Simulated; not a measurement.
Molecular dynamics of NaOs2O6

input.yaml

```yaml
crystal:
  lattice:
    - [0.0, 5.096785, 5.096785]
    - [5.096785, 0.0, 5.096785]
    - [5.096785, 5.096785, 0.0]
  atoms:
    - { symbol: Na, position: [0.5, 0.5, 0.5] }
    - { symbol: Na, position: [0.75, 0.75, 0.75] }
    - { symbol: Os, position: [0.125, 0.625, 0.125] }
    - { symbol: Os, position: [0.625, 0.125, 0.125] }
    - { symbol: Os, position: [0.125, 0.125, 0.625] }
    - { symbol: Os, position: [0.125, 0.125, 0.125] }
    - { symbol: O, position: [0.191574, 0.808426, 0.808426] }
    - { symbol: O, position: [0.808426, 0.191574, 0.191574] }
    - { symbol: O, position: [0.808426, 0.808426, 0.191574] }
    - { symbol: O, position: [0.808426, 0.191574, 0.808426] }
    - { symbol: O, position: [0.441574, 0.058426, 0.058426] }
    - { symbol: O, position: [0.058426, 0.441574, 0.058426] }
    - { symbol: O, position: [0.191574, 0.191574, 0.808426] }
    - { symbol: O, position: [0.058426, 0.441574, 0.441574] }
    - { symbol: O, position: [0.058426, 0.058426, 0.441574] }
    - { symbol: O, position: [0.441574, 0.058426, 0.441574] }
    - { symbol: O, position: [0.191574, 0.808426, 0.191574] }
    - { symbol: O, position: [0.441574, 0.441574, 0.058426] }
basis:
  ecutwfc: 420.0
kpoints:
  mp_grid: { grid: [2, 2, 2] }
hamiltonian:
  xc: pbe
scf:
  occupations: { method: fermi_dirac, width: 0.05 }
  lower_state_search: "off"
md:
  timestep: 1.5
  n_steps: 310
  ensemble: nve
  temperature: 2400.0
  initial_velocities: maxwell_boltzmann
  seed: 116511
```

Run as:

```bash
$ dft run input.yaml --threads 2 --pin off --max-ram 5120MiB --backend cpu --events-out ev --progress --plain --runs-dir out
```

It starts from an unrelaxed structure (largest force component 0.09 eV/Å).

Output, in part (step lines):

```
md step     0: t =     0.00 fs  T =  2400.0 K  F+E_penalty+E_count = -55310.29626541 eV  E_kin = 5.273808 eV  conserved = -55305.02245745 eV  (9 SCF iters)
md step     1: t =     1.50 fs  T =  2375.3 K  F+E_penalty+E_count = -55310.24240263 eV  E_kin = 5.219554 eV  conserved = -55305.02284851 eV  (7 SCF iters)
md step     2: t =     3.00 fs  T =  2293.6 K  F+E_penalty+E_count = -55310.06275801 eV  E_kin = 5.039992 eV  conserved = -55305.02276604 eV  (8 SCF iters)
md step     3: t =     4.50 fs  T =  2157.9 K  F+E_penalty+E_count = -55309.76347815 eV  E_kin = 4.741787 eV  conserved = -55305.02169157 eV  (8 SCF iters)
md step     4: t =     6.00 fs  T =  1977.8 K  F+E_penalty+E_count = -55309.36561084 eV  E_kin = 4.346092 eV  conserved = -55305.01951839 eV  (8 SCF iters)
md step     5: t =     7.50 fs  T =  1770.2 K  F+E_penalty+E_count = -55308.90628519 eV  E_kin = 3.889792 eV  conserved = -55305.01649337 eV  (6 SCF iters)
md step     6: t =     9.00 fs  T =  1557.1 K  F+E_penalty+E_count = -55308.43479497 eV  E_kin = 3.421641 eV  conserved = -55305.01315420 eV  (5 SCF iters)
md step     7: t =    10.50 fs  T =  1362.5 K  F+E_penalty+E_count = -55308.00421703 eV  E_kin = 2.993963 eV  conserved = -55305.01025362 eV  (4 SCF iters)
[... lines left out ...]
md step   310: t =   465.00 fs  T =  1745.9 K  F+E_penalty+E_count = -55308.85286429 eV  E_kin = 3.836407 eV  conserved = -55305.01645679 eV  (10 SCF iters)
```

The steps, from the saved trajectory:

```csv
time (fs),T (K),potential energy less start (eV),conserved less start (meV/atom)
0,2400,0.000,0.00
15,1048,2.984,0.71
30,1172,2.707,0.45
45,1213,2.616,0.44
60,1231,2.576,0.45
75,1350,2.314,0.40
90,1297,2.432,0.45
105,1109,2.847,0.54
120,1446,2.101,0.30
135,1392,2.220,0.28
150,1451,2.093,0.35
165,1500,1.987,0.47
180,1519,1.943,0.43
195,1267,2.498,0.50
210,1460,2.072,0.34
225,1242,2.553,0.52
240,1285,2.459,0.46
255,1227,2.587,0.47
270,1360,2.293,0.42
285,1398,2.208,0.42
300,1478,2.033,0.43
315,1502,1.980,0.43
330,1306,2.412,0.43
345,1461,2.069,0.28
360,1345,2.327,0.43
375,1184,2.679,0.43
390,1230,2.577,0.38
405,1431,2.138,0.48
420,1445,2.106,0.43
435,1179,2.690,0.43
450,1343,2.334,0.58
465,1746,1.443,0.33
```

The run went to its last step. The conserved energy stayed within 0.79 meV per atom of its start (net change 0.33 meV per atom), so the integration is sound. Over the second half the temperature averaged 0.57 of the 2400 K drawn at the start: a run that starts near a minimum puts about half its kinetic energy into the potential. A run of 0.47 ps of so small a system gives no equilibrium averages. Limits of this set-up: coarse k mesh.

Mean squared displacements from the first frame to the last, about the centre of mass: Na 3.70 Å², Os 0.03 Å², O 0.06 Å².

Last frame:

```xyz
18
Lattice="0.0000 5.0968 5.0968 5.0968 0.0000 5.0968 5.0968 5.0968 0.0000" Properties=species:S:1:pos:R:3
Na 4.119 4.003 5.511
Na 6.456 6.196 6.399
Os 3.763 1.223 3.774
Os 1.370 3.871 3.907
Os 3.896 3.896 1.439
Os 1.366 1.482 1.141
O 8.296 5.162 5.072
O 1.976 5.265 5.191
O 5.101 5.047 8.149
O 5.083 8.295 5.083
O 0.709 2.499 2.565
O 2.689 0.644 2.344
O 5.042 5.223 2.036
O 4.610 2.384 2.370
O 2.582 2.918 0.672
O 2.855 4.494 2.835
O 5.082 1.778 5.069
O 2.579 2.510 4.870
```

The run took 18 min on 2 threads of Intel(R) Xeon(R) Platinum 8259CL CPU @ 2.50GHz (Skylake/Cascade Lake), with other jobs on the host, peak memory 0.94 GiB.
